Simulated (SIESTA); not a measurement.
The system is CoIr.

```
Ir Co
1.0
     2.67464    0.00000    0.00000
    -1.33732    2.31631    0.00000
     0.00000    0.00000    4.10252
Ir Co
1 1
Direct
  0.66667 0.33333 0.50000
  0.00000 0.00000 0.00000
```

The cell comes from a database or a generator and needn't be the stable form of this composition.

- Program: SIESTA 5.4.2
- Task: single point
- Functional: PBE
- Potentials or basis: PseudoDojo 0.4 standard (PBE files)
- Basis: DZP (energy shift 0.003 Ry; two zetas on semicore shells)
- Grid cutoff: 800 Ry
- Energy shift: 0.003 Ry
- k mesh: 11 × 11 × 7
- Occupations: fermi-dirac, width 0.05 eV
- Spin: collinear spin, ferromagnetic start
- Starting moments: [0.6, 2.0] μB

On this cell: pressure 8.2 GPa; largest force under 0.003 eV/Å; net moment 2.00 μB per cell; site moments Ir +0.28; Co +1.72 μB; band gap on the k mesh none (metal or under the smearing width).

The same run follows on a disturbed copy (atoms moved at random, drawn with an rms of 0.05 Å):

```xyz
2
Lattice="2.6746 0.0000 0.0000 -1.3373 2.3163 0.0000 0.0000 0.0000 4.1025" Properties=species:S:1:pos:R:3 pbc="T T T"
Ir    1.3242    0.7746    2.0854
Co    0.0137    0.0357    0.0220
```

Question: What does the disturbed cell give?

Answer: The energy (extrapolated to zero smearing) moves by +2.3 meV/atom; pressure 8.4 GPa; largest force 0.265 eV/Å; net moment 2.00 μB per cell; site moments Ir +0.28; Co +1.72 μB; band gap on the k mesh none (metal or under the smearing width).

Forces in eV/Å, atoms in the order of the input:
```
Ir   0.123  0.138 -0.190
Co  -0.124 -0.137  0.189
```

Stress tensor (GPa, compression positive):
```
 6.79  0.44 -0.09
 0.44  5.80 -0.11
-0.09 -0.11 12.47
```

Caveats: short orbitals over semicore shells can move pressures by several GPa; the valence orbitals were made in a potential fitted to the semicore shell under them, which widens gaps by tenths of an eV or more; the basis of atomic orbitals isn't converged, which shifts pressures, moduli and gaps.

Timing: two timed runs behind this (PBE single point; inputs of 2 atoms) took 2 min of wall time each, on one thread of Arm Neoverse V2. Launch command: `siesta < CoIr.fdf > CoIr.out 2>&1`. The hosts were shared with other jobs, which can slow a run.
